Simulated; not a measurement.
# Rh: relaxation and set-up runs

The task: find the equilibrium structure of Rh, then run the references that a scan would need.

Program: an electronic-structure code. Level of theory: DFT PBEsol, scalar-relativistic, plane waves, PAW. These are calculated values, not measurements.

**Experimental background.**

“Strong-coupling superconductivity of SrIr2 and SrRh2: Phonon engineering of metallic Ir and Rh”, 2021, arxiv:2108.03692 quotes, for a bulk crystal of Rh: lattice constant a 3.803 Å.

The results are compared with them further down.

**1. The structure to begin with**

Symmetry: Fm-3m, No. 225, cubic system. The conventional cell has a = 3.803 Å, b = 3.803 Å, c = 3.803 Å, α = 90.00°, β = 90.00°, γ = 90.00°. Around Rh (site symmetry m-3m) lie 12 Rh at 2.69 Å.

Coordinates:

```cif
data_structure
_symmetry_space_group_name_H-M 'P 1'
_symmetry_Int_Tables_number 1
_cell_length_a 2.6892
_cell_length_b 2.6892
_cell_length_c 2.6892
_cell_angle_alpha 60.000
_cell_angle_beta 60.000
_cell_angle_gamma 60.000
_cell_volume 13.75
loop_
_atom_site_label
_atom_site_type_symbol
_atom_site_fract_x
_atom_site_fract_y
_atom_site_fract_z
_atom_site_occupancy
Rh1 Rh 0.00000 0.00000 0.00000 1
```

The structure comes from the Crystallography Open Database.

**2. A first look at the start**

Contents of input.yaml:

```yaml
crystal:
  lattice:
    - [0.0, 1.90155, 1.90155]
    - [1.90155, 0.0, 1.90155]
    - [1.90155, 1.90155, 0.0]
  atoms:
    - { symbol: Rh, position: [0.0, 0.0, 0.0] }
basis:
  ecutwfc: 420
kpoints:
  mp_grid: { grid: [8, 8, 8] }
hamiltonian:
  xc: pbesol
  pseudopotentials: { kind: paw, paw: { folder: soft_1 } }
scf:
  occupations: { method: gaussian, width: 0.1 }
output:
  forces: true
  stress: true
  eigenvalues: true
```

Run with:

```
> dft run input.yaml --threads 2 --pin off --max-ram 4096MiB --backend cpu --events-out ev --progress --plain --runs-dir out
```

Output, cut to the lines that bear on the results:

```text
Warning: <dir> the record states the generating functional pbe (its physics header spells it `PBE`), which answers neither for hamiltonian.xc's functional nor for the pbesol family's — results may be inconsistent (PPs are generated against a specific XC)
Warning: RAYON_NUM_THREADS=2 ignored (pool sized by the plan → 2); use --threads N
[...]
Pseudopotentials: kind: paw
Pseudopotential: Rh, paw, valence charge 17, recommended cutoff 420 eV (normal), <dir>
Functional definition: PBEsol
[...]
Crystal: 1 atoms, lattice volume = 13.752 Å³
Basis set: ecut = 420 eV, 283 PW (Γ), exchange–correlation on 36×36×36 points (8 copies of the dense FFT grid, shifted against one another)
Bands: 13, of which v1, the nominal top of the filled ones, is band 9 counted from 1 (8 counted from 0)
Symmetry: 48 space group operations
Space group: Fm-3m (ITA 225), of the structure as read, at distance tolerance 2.4e-5 Å
k-points: 29 of 512
[...]
SCF iter   1: F=—  HF=-6339.337763 eV  |F-HF|=—  |Δ(HF+E_count)|=         —  Δρ=1.23e-1  dr2=1.90e0  ethr=3.10e-3  ⟨swp⟩=5.0  Hψ=1997  notcnv=0
[...]
SCF iter   6: F=-6338.755944 eV  HF=-6338.755944 eV  |F-HF|=1.21e-8  |Δ(HF+E_count)|=   2.51e-7  Δρ=1.24e-5  dr2=1.81e-8  ethr=5.88e-10  ⟨swp⟩=6.0  Hψ=1748  notcnv=0
[...]
SCF converged after 6 iterations
Free energy (F): -6338.755944 eV
[...]
E sigma→0 (E₀):  -6338.750973 eV
Entropy (-TS):   -0.009943 eV (-9.943 meV/atom)
Fermi energy:    22.299318 eV
[...]
--- Forces (eV/Å), atoms counted from 1 ---
  atom   1  Rh     0.00000000     0.00000000     0.00000000
[...]
--- Stress (GPa, compression-positive) ---
       -4.236618       0.000000       0.000000
        0.000000      -4.236618       0.000000
       -0.000000      -0.000000      -4.236618
  P = ⅓ Tr σ = -4.2366 GPa (-42.366 kbar)
--- Band table (eV; the first three rows and the last of 29) ---
  k-point 0: bands = ["-56.5227", "-24.0066", "-24.0066", "-24.0066", "14.2156", "19.1782", "19.1782", "19.1782", "21.3043", "21.3043", "37.9924", "43.3171", "43.3171"]
[...]
```

Run time: 0.74 s. Hardware: 2 threads of Arm Neoverse N1, shared host; peak memory 0.24 GiB.

From the probe: pressure -4.2 GPa, largest force 0.00 eV/Å, gap on this mesh none (metal). By this gap the next run takes a mesh of 18×18×18.

**3. Full relaxation**

input.yaml: that of step 2 with these lines changed.

```diff
@@ -10,3 +10,3 @@
 kpoints:
-  mp_grid: { grid: [8, 8, 8] }
+  mp_grid: { grid: [18, 18, 18] }
 hamiltonian:
@@ -20 +20,6 @@
   eigenvalues: true
+relax:
+  adjacent_minimum: "off"
+  f_tol: 0.005
+  max_steps: 80
+  cell: { stress_tol: 0.05 }
```

Run with:

```
> dft run input.yaml --threads 2 --pin off --max-ram 4096MiB --backend cpu --events-out ev --progress --plain --runs-dir out
```

Output:

```text
Warning: <dir> the record states the generating functional pbe (its physics header spells it `PBE`), which answers neither for hamiltonian.xc's functional nor for the pbesol family's — results may be inconsistent (PPs are generated against a specific XC)
Warning: RAYON_NUM_THREADS=2 ignored (pool sized by the plan → 2); use --threads N
Engine: dft, aarch64-unknown-linux-gnu
[... 3 set-up lines as earlier in the session ...]
  exchange = pbesol_x
  correlation = pbesol_c
Crystal: 1 atoms, lattice volume = 13.752 Å³
Basis set: ecut = 420 eV, 283 PW (Γ), exchange–correlation on 36×36×36 points (8 copies of the dense FFT grid, shifted against one another)
Bands: 13, of which v1, the nominal top of the filled ones, is band 9 counted from 1 (8 counted from 0)
[... 2 set-up lines as earlier in the session ...]
k-points: 195 of 5832
Non-local potential: Rh, projectors of the file, l = 0: 3, l = 1: 2, l = 2: 2, l = 3: 1
PAW form: soft (Blöchl's): semilocal exchange-correlation on the pseudo side does not see the compensation charge
PAW frozen core: Rh, regenerated for the run's functional, and the local potential with it (the file was generated under x = pbe(κ = 0.804, μ = 0.2195149727645171), c = pbe(β = 0.06672455060314922))
PAW one-centre angular grid: Rh, 590 points (default); XC on 64 Gauss nodes
Initial density: superposition of atomic densities (chi_scale 0.1, normalization cell)
Initial wavefunctions: pseudopotential atomic-orbital guess
Functional: x = pbesol(κ = 0.804, μ = 0.12345679012345678), c = pbesol(β = 0.046)
SCF iter   1: F=—  HF=-6339.390029 eV  |F-HF|=—  |Δ(HF+E_count)|=         —  Δρ=1.22e-1  dr2=1.91e0  ethr=3.10e-3  ⟨swp⟩=5.0  Hψ=13628  notcnv=0
preconditioner: auto → none  [metal: Δε(μ)=0.012 eV  Ē_g=13.706 eV  σ=0.100 eV  W_gap=0.07  n_scr=0 (ndim 8)  ℏωp=30.0 eV  f_vac=0.000  D(μ)=1.20/eV (n_scr^D=14)]
SCF iter   2: F=—  HF=-6338.849356 eV  |F-HF|=—  |Δ(HF+E_count)|=   5.41e-1  Δρ=4.72e-2  dr2=1.78e-1  ethr=3.10e-3  ⟨swp⟩=2.0  Hψ=6375  notcnv=0  defer=69
SCF iter   3: F=—  HF=-6338.791634 eV  |F-HF|=—  |Δ(HF+E_count)|=   5.77e-2  Δρ=1.50e-2  dr2=9.07e-3  ethr=1.05e-3  ⟨swp⟩=2.6  Hψ=5006  notcnv=0  defer=69
SCF iter   4: F=—  HF=-6338.789674 eV  |F-HF|=—  |Δ(HF+E_count)|=   1.96e-3  Δρ=9.89e-4  dr2=6.81e-5  ethr=5.34e-5  ⟨swp⟩=1.1  Hψ=2673  notcnv=0  defer=69
SCF iter   5: F=—  HF=-6338.789677 eV  |F-HF|=—  |Δ(HF+E_count)|=   3.62e-6  Δρ=1.04e-4  dr2=4.69e-7  ethr=4.01e-7  ⟨swp⟩=2.1  Hψ=4167  notcnv=0  defer=69
SCF iter   6: F=-6338.789677 eV  HF=-6338.789677 eV  |F-HF|=1.40e-9  |Δ(HF+E_count)|=   8.48e-8  Δρ=7.64e-6  dr2=3.19e-9  ethr=5.88e-10  ⟨swp⟩=6.2  Hψ=12057  notcnv=0
SCF 1 converged in 6 iterations: F = -6338.789677 eV  dr2 = 3.19e-9
relax step   1: F+E_penalty+E_count = -6338.78967704 eV  Δ(F+E_penalty+E_count) = +0.000e0 eV  max|allowed force component| = 0.000e0 eV/Å  Δτ_max = 0.0000 Å  P = -5.123 GPa  Ω = 13.752 Å³  (6 SCF iters, dr2 threshold 1.00e-7 eV, accepted)
Crystal: 1 atoms, lattice volume = 13.295 Å³
Basis set: ecut = 420 eV, 259 PW (Γ), exchange–correlation on 36×36×36 points (8 copies of the dense FFT grid, shifted against one another)
Initial density: handed on by an earlier stage of this run
Initial wavefunctions: those handed on with the density
iter 1 solved again at ethr=6.57e-6 eV; its pass at ethr=3.10e-3 eV (dr2=1.12e-3 eV) is discarded
SCF iter   1: F=—  HF=-6338.791015 eV  |F-HF|=—  |Δ(HF+E_count)|=         —  Δρ=3.16e-3  dr2=9.23e-4  ethr=6.57e-6  ⟨swp⟩=1.0  Hψ=17033  notcnv=0
preconditioner: auto → none  [metal: Δε(μ)=0.009 eV  Ē_g=14.346 eV  σ=0.100 eV  W_gap=0.05  n_scr=0 (ndim 8)  ℏωp=30.6 eV  f_vac=0.000  D(μ)=1.28/eV (n_scr^D=14)]
SCF iter   2: F=—  HF=-6338.790881 eV  |F-HF|=—  |Δ(HF+E_count)|=   1.34e-4  Δρ=1.72e-3  dr2=1.48e-4  ethr=5.43e-6  ⟨swp⟩=2.1  Hψ=3398  notcnv=0
SCF iter   3: F=—  HF=-6338.790880 eV  |F-HF|=—  |Δ(HF+E_count)|=   1.47e-6  Δρ=6.52e-4  dr2=1.95e-5  ethr=8.69e-7  ⟨swp⟩=2.6  Hψ=4162  notcnv=0
SCF iter   4: F=—  HF=-6338.790888 eV  |F-HF|=—  |Δ(HF+E_count)|=   8.41e-6  Δρ=2.89e-4  dr2=3.66e-6  ethr=1.15e-7  ⟨swp⟩=1.0  Hψ=2535  notcnv=0
SCF iter   5: F=—  HF=-6338.790890 eV  |F-HF|=—  |Δ(HF+E_count)|=   1.38e-6  Δρ=6.15e-5  dr2=1.65e-7  ethr=2.15e-8  ⟨swp⟩=1.0  Hψ=2535  notcnv=0
SCF iter   6: F=-6338.790890 eV  HF=-6338.790890 eV  |F-HF|=7.71e-10  |Δ(HF+E_count)|=   6.89e-8  Δρ=6.48e-6  dr2=1.77e-9  ethr=5.88e-10  ⟨swp⟩=3.4  Hψ=6777  notcnv=0
SCF 2 converged in 6 iterations: F = -6338.790890 eV  dr2 = 1.77e-9
relax step   2: F+E_penalty+E_count = -6338.79088972 eV  Δ(F+E_penalty+E_count) = -1.213e-3 eV  max|allowed force component| = 0.000e0 eV/Å  Δτ_max = 0.0000 Å  P = +4.808 GPa  Ω = 13.295 Å³  energy of the carried Pulay correction = +2.768e-4 eV  (6 SCF iters, dr2 threshold 1.00e-7 eV, accepted)
Crystal: 1 atoms, lattice volume = 13.512 Å³
iter 1 solved again at ethr=1.02e-6 eV; its pass at ethr=3.10e-3 eV (dr2=1.74e-4 eV) is discarded
SCF iter   1: F=—  HF=-6338.793869 eV  |F-HF|=—  |Δ(HF+E_count)|=         —  Δρ=1.49e-3  dr2=2.05e-4  ethr=1.02e-6  ⟨swp⟩=1.6  Hψ=17026  notcnv=0
preconditioner: auto → none  [metal: Δε(μ)=0.009 eV  Ē_g=14.174 eV  σ=0.100 eV  W_gap=0.05  n_scr=0 (ndim 8)  ℏωp=30.3 eV  f_vac=0.000  D(μ)=1.32/eV (n_scr^D=14)]
SCF iter   2: F=—  HF=-6338.793843 eV  |F-HF|=—  |Δ(HF+E_count)|=   2.51e-5  Δρ=8.23e-4  dr2=3.45e-5  ethr=1.02e-6  ⟨swp⟩=2.0  Hψ=3419  notcnv=0
SCF iter   3: F=—  HF=-6338.793844 eV  |F-HF|=—  |Δ(HF+E_count)|=   7.78e-7  Δρ=3.05e-4  dr2=4.60e-6  ethr=2.03e-7  ⟨swp⟩=2.7  Hψ=4179  notcnv=0
SCF iter   4: F=—  HF=-6338.793846 eV  |F-HF|=—  |Δ(HF+E_count)|=   1.59e-6  Δρ=1.15e-4  dr2=6.00e-7  ethr=2.70e-8  ⟨swp⟩=1.0  Hψ=2535  notcnv=0
SCF iter   5: F=-6338.793846 eV  HF=-6338.793846 eV  |F-HF|=7.15e-9  |Δ(HF+E_count)|=   2.51e-7  Δρ=2.05e-5  dr2=1.92e-8  ethr=5.88e-10  ⟨swp⟩=4.0  Hψ=7424  notcnv=0
SCF 3 converged in 5 iterations: F = -6338.793846 eV  dr2 = 1.92e-8
relax step   3: F+E_penalty+E_count = -6338.79384612 eV  Δ(F+E_penalty+E_count) = -2.956e-3 eV  max|allowed force component| = 0.000e0 eV/Å  Δτ_max = 0.0000 Å  P = -0.173 GPa  Ω = 13.512 Å³  energy of the carried Pulay correction = +1.440e-4 eV  (5 SCF iters, dr2 threshold 1.00e-7 eV, accepted)
Crystal: 1 atoms, lattice volume = 13.504 Å³
iter 1 solved again at ethr=8.73e-10 eV; its pass at ethr=3.10e-3 eV (dr2=1.48e-7 eV) is discarded
SCF iter   1: F=—  HF=-6338.793853 eV  |F-HF|=—  |Δ(HF+E_count)|=         —  Δρ=3.86e-5  dr2=1.78e-7  ethr=8.73e-10  ⟨swp⟩=2.0  Hψ=16294  notcnv=0
preconditioner: auto → none  [metal: Δε(μ)=0.009 eV  Ē_g=14.177 eV  σ=0.100 eV  W_gap=0.05  n_scr=0 (ndim 8)  ℏωp=30.3 eV  f_vac=0.000  D(μ)=1.32/eV (n_scr^D=14)]
SCF iter   2: F=-6338.793855 eV  HF=-6338.793855 eV  |F-HF|=1.16e-8  |Δ(HF+E_count)|=   2.08e-6  Δρ=1.92e-5  dr2=2.27e-8  ethr=4.40e-10  ⟨swp⟩=2.0  Hψ=8581  notcnv=0
SCF 4 converged in 2 iterations: F = -6338.793855 eV  dr2 = 2.27e-8
relax step   4: F+E_penalty+E_count = -6338.79385499 eV  Δ(F+E_penalty+E_count) = -8.875e-6 eV  max|allowed force component| = 0.000e0 eV/Å  Δτ_max = 0.0000 Å  P = -0.005 GPa  Ω = 13.504 Å³  energy of the carried Pulay correction = +1.486e-4 eV  (2 SCF iters, dr2 threshold 7.48e-8 eV, accepted)
Initial wavefunctions: pseudopotential atomic-orbital guess (no wavefunctions were taken with the density)
iter 1 solved again at ethr=2.02e-8 eV; its pass at ethr=3.10e-3 eV (dr2=3.44e-6 eV) is discarded
SCF iter   1: F=—  HF=-6338.793704 eV  |F-HF|=—  |Δ(HF+E_count)|=         —  Δρ=5.00e-5  dr2=9.33e-8  ethr=2.02e-8  ⟨swp⟩=2.9  Hψ=20538  notcnv=0
SCF iter   2: F=—  HF=-6338.793705 eV  |F-HF|=—  |Δ(HF+E_count)|=   1.36e-6  Δρ=2.06e-5  dr2=1.49e-8  ethr=5.49e-10  ⟨swp⟩=2.3  Hψ=3911  notcnv=0
SCF iter   3: F=—  HF=-6338.793705 eV  |F-HF|=—  |Δ(HF+E_count)|=   1.91e-9  Δρ=9.69e-6  dr2=2.34e-9  ethr=8.74e-11  ⟨swp⟩=2.3  Hψ=3211  notcnv=0
SCF iter   4: F=—  HF=-6338.793705 eV  |F-HF|=—  |Δ(HF+E_count)|=   1.28e-9  Δρ=8.74e-7  dr2=1.75e-11  ethr=1.38e-11  ⟨swp⟩=2.5  Hψ=4109  notcnv=0
SCF iter   5: F=-6338.793705 eV  HF=-6338.793705 eV  |F-HF|=9.09e-13  |Δ(HF+E_count)|=  3.82e-11  Δρ=3.15e-8  dr2=2.90e-14  ethr=1.00e-12  ⟨swp⟩=4.5  Hψ=8518  notcnv=0
SCF 5 converged in 5 iterations: F = -6338.793705 eV  dr2 = 2.90e-14
relax step   5: F+E_penalty+E_count = -6338.79370530 eV  Δ(F+E_penalty+E_count) = +1.497e-4 eV  max|allowed force component| = 0.000e0 eV/Å  Δτ_max = 0.0000 Å  P = -0.000 GPa  Ω = 13.504 Å³  stress off target by 1.77e-4 GPa  SCF on the basis re-selected at this cell (its energy is not comparable with the rows above)  (5 SCF iters)
basis re-selected at this cell: Δ(F+E_penalty+E_count) = +1.497e-4 eV, ΔP = +0.005 GPa vs the last step (what re-selecting the basis moved, of the pressure what is left beyond the Pulay correction that the steps carried, after the strain that the cell walked since its last selection, with what the two solves' SCF thresholds leave and, on support functions, any second-order correction that the steps lacked; it is no measure of the basis error at this ecutwfc). This SCF's stress stands 1.77e-4 GPa from its target on what of the cell is left free (relax.cell.stress_tol is 5.00e-2 GPa) and its largest allowed force component is 0.00e0 eV/Å (relax.f_tol is 5.00e-3 eV/Å): within both
SCF converged after 5 iterations
Free energy (F): -6338.793705 eV
Harris-Foulkes:  -6338.793705 eV  (|F-HF|=9.09e-13)
Internal energy: -6338.787110 eV  (E = F + TS)
E sigma→0 (E₀):  -6338.790408 eV
Entropy (-TS):   -0.006595 eV (-6.595 meV/atom)
Fermi energy:    22.792681 eV
--- Per-component energies (eV) ---
  E_band       = -79.592216
  E_kinetic    = 537.855281
  E_local      = -1449.540496  (includes V_loc(G=0)·N_el)
  E_nonlocal   = 300.038288
  E_hartree    = 537.446263
  E_xc         = -200.979241
  E_vxc        = -253.129725  (∫ρ·V_xc dr)
  E_paw        = -3540.204511  (= ΣΔE_a)
  E_vpaw       = -289.708134  (= ΣTr[D̂ρ^β])
  E_aug_tail   = 0.000047  (compensation charges beyond the density's cutoff)
  E_ewald      = -2523.678942
  E_core_change = 0.276201  (= ΣΔE_core)
  E_smearing   = -0.006595  (= −TS)
  E_closure    = 0.000000  (closes the sum)
  Σ components = -6338.793705   (vs F -6338.793705, Δ=0.00e0)
--- Forces (eV/Å), atoms counted from 1 ---
  atom   1  Rh     0.00000000     0.00000000     0.00000000
  max |Σ_I F_I| component: 2.88e-32 eV/Å
--- Stress (GPa, compression-positive) ---
       -0.000177      -0.000000      -0.000000
       -0.000000      -0.000177      -0.000000
       -0.000000      -0.000000      -0.000177
  P = ⅓ Tr σ = -0.0002 GPa (-0.002 kbar)
--- Band table (eV; the first three rows and the last of 195) ---
  k-point 0: bands = ["-56.0982", "-23.5548", "-23.5548", "-23.5548", "14.6057", "19.5935", "19.5935", "19.5935", "21.7674", "21.7674", "38.5059", "43.9138", "43.9138"]
  k-point 1: bands = ["-56.0946", "-23.5793", "-23.5581", "-23.5581", "14.7321", "19.5360", "19.6441", "19.6441", "21.7386", "21.7386", "38.6910", "43.2586", "44.0984"]
  k-point 2: bands = ["-56.0840", "-23.6495", "-23.5676", "-23.5676", "15.0948", "19.3923", "19.7766", "19.7766", "21.6765", "21.6765", "39.1896", "41.8715", "44.6375"]
  k-point 194: bands = ["-55.9349", "-24.1104", "-24.0320", "-23.8509", "17.5357", "18.3955", "19.3427", "21.6106", "23.8104", "31.7061", "33.1940", "34.1417", "35.5815"]
--- Relaxed structure (4 steps of the walk, 4 accepted, 1 SCFs on fresh bases) ---
  F+E_penalty+E_count = -6338.79370530 eV   max|allowed force component| = 0.000e0 eV/Å   (the final SCF, on the basis selected at the relaxed cell)
  cell:  # Å, volume = 13.5044 Å³
    - [-1.146458707401508e-34, 1.890087120247977, 1.890087120247977]
    - [1.890087120247977, 9.235361809623257e-34, 1.890087120247977]
    - [1.890087120247977, 1.890087120247977, 6.3055228907082925e-34]
  atoms:
    - { symbol: Rh, position: [0.0, 0.0, 0.0] }
```

Run time: 9.6 s. Hardware: 2 threads of Arm Neoverse N1, shared host; peak memory 0.3 GiB.

The steps of the relaxation:

| step | energy from step 1 (eV/cell) | largest force component (eV/Å) | pressure (GPa) | volume (Å³) |
| --- | --- | --- | --- | --- |
| 1 | 0.0000 | 0.0000 | -5.12 | 13.75 |
| 2 | -0.0012 | 0.0000 | 4.81 | 13.29 |
| 3 | -0.0042 | 0.0000 | -0.17 | 13.51 |
| 4 | -0.0042 | 0.0000 | 0.00 | 13.50 |
| 5 | -0.0040 | 0.0000 | 0.00 | 13.50 |

Step 1 is the start. Step 5 repeats the geometry before it on a plane-wave basis chosen anew for that cell, so its energy need not be comparable with the rows above.

Lengths and angles in the start's conventional setting:

|  | before | after | change |
| --- | --- | --- | --- |
| a (Å) | 3.803 | 3.780 | -0.6 % |
| b (Å) | 3.803 | 3.780 | -0.6 % |
| c (Å) | 3.803 | 3.780 | -0.6 % |
| volume (Å³/atom) | 13.75 | 13.50 | -1.8 % |
| shortest distance (Å) | 2.689 | 2.673 | -0.6 % |
| space group (0.01 Å) | Fm-3m | Fm-3m | same |

Forces and stress were held to the start's 48 operations: a distortion of lower symmetry was not tested.

**4. Reference cell: the relaxed cell repeated 6 times**

Contents of input.yaml:

```yaml
crystal:
  lattice:
    - [1.8900871202, -1.8900871202, 0.0]
    - [1.8900871202, 0.0, -1.8900871202]
    - [7.560348481, 7.560348481, 7.560348481]
  atoms:
    - { symbol: Rh, position: [0.6666666667, 0.6666666667, 0.1666666667] }
    - { symbol: Rh, position: [0.0, 0.0, 0.0] }
    - { symbol: Rh, position: [0.3333333333, 0.3333333333, 0.3333333333] }
    - { symbol: Rh, position: [0.6666666667, 0.6666666667, 0.6666666667] }
    - { symbol: Rh, position: [0.0, 0.0, 0.5] }
    - { symbol: Rh, position: [0.3333333333, 0.3333333333, 0.8333333333] }
basis:
  ecutwfc: 420
kpoints:
  mp_grid: { grid: [19, 19, 4] }
hamiltonian:
  xc: pbesol
  pseudopotentials: { kind: paw, paw: { folder: soft_1 } }
scf:
  occupations: { method: gaussian, width: 0.15 }
output:
  forces: true
  stress: true
  eigenvalues: true
```

Run with:

```
> dft run input.yaml --threads 2 --pin off --max-ram 4096MiB --backend cpu --events-out ev --progress --plain --runs-dir out
```

Output, cut to the lines that bear on the results:

```text
Warning: <dir> the record states the generating functional pbe (its physics header spells it `PBE`), which answers neither for hamiltonian.xc's functional nor for the pbesol family's — results may be inconsistent (PPs are generated against a specific XC)
Warning: RAYON_NUM_THREADS=2 ignored (pool sized by the plan → 2); use --threads N
[...]
[... 3 set-up lines as earlier in the session ...]
[...]
Crystal: 6 atoms, lattice volume = 81.026 Å³
Basis set: ecut = 420 eV, 1585 PW (Γ), exchange–correlation on 36×36×180 points (8 copies of the dense FFT grid, shifted against one another)
Bands: 62, of which v1, the nominal top of the filled ones, is band 51 counted from 1 (50 counted from 0)
Symmetry: 72 space group operations
Space group: Fm-3m (ITA 225), of the structure as read, at distance tolerance 4.3e-5 Å
k-points: 150 of 1444
[...]
SCF iter   1: F=—  HF=-38036.319875 eV  |F-HF|=—  |Δ(HF+E_count)|=         —  Δρ=1.22e-1  dr2=1.11e1  ethr=3.10e-3  ⟨swp⟩=5.3  Hψ=28707  notcnv=0  defer=15
[...]
SCF iter   8: F=-38032.786964 eV  HF=-38032.786964 eV  |F-HF|=1.14e-9  |Δ(HF+E_count)|=   3.28e-8  Δρ=1.98e-6  dr2=2.19e-9  ethr=9.80e-11  ⟨swp⟩=3.9  Hψ=26877  notcnv=0
[...]
SCF converged after 8 iterations
Free energy (F): -38032.786964 eV
[...]
E sigma→0 (E₀):  -38032.743945 eV
Entropy (-TS):   -0.086039 eV (-14.340 meV/atom)
Fermi energy:    22.780383 eV
[...]
--- Forces (eV/Å), atoms counted from 1 ---
  atom   1  Rh     0.00000000    -0.00000000    -0.00000000
  atom   2  Rh    -0.00000000    -0.00000000     0.00000000
  atom   3  Rh     0.00000000    -0.00000000     0.00000000
  atom   4  Rh     0.00000000    -0.00000000    -0.00000000
  atom   5  Rh     0.00000000    -0.00000000     0.00000000
  atom   6  Rh     0.00000000    -0.00000000     0.00000000
[...]
--- Stress (GPa, compression-positive) ---
        0.081310      -0.021929      -0.021929
       -0.021929       0.081310      -0.021929
       -0.021929      -0.021929       0.081310
  P = ⅓ Tr σ = 0.0813 GPa (0.813 kbar)
--- Band table (eV; the first three rows and the last of 150) ---
[...]
```

Wall time 36 s (2 threads of Arm Neoverse N1, shared host); peak memory 0.72 GiB.

**5. Outcome**

```
                   quantity                                                                      value
relaxed cell (conventional)  a = 3.780 Å, b = 3.780 Å, c = 3.780 Å, α = 90.00°, β = 90.00°, γ = 90.00°
       space group (0.01 Å)                                                            Fm-3m (No. 225)
                     volume                                                              13.50 Å³/atom
            gap on the mesh                                                               none (metal)
```

What this shows: Relaxation lowered the volume by 1.8 %. The start is a reported cell, which holds thermal expansion that this zero-temperature run lacks. Measured lattice constant a of Rh: 3.803 Å (quoted in “Strong-coupling superconductivity of SrIr2 and SrRh2: Phonon engineering of metallic Ir and Rh”, 2021, arxiv:2108.03692). This calculation gives 3.780 Å (-0.6 %). That is the cell relaxed with PBEsol, without thermal expansion or zero-point motion.
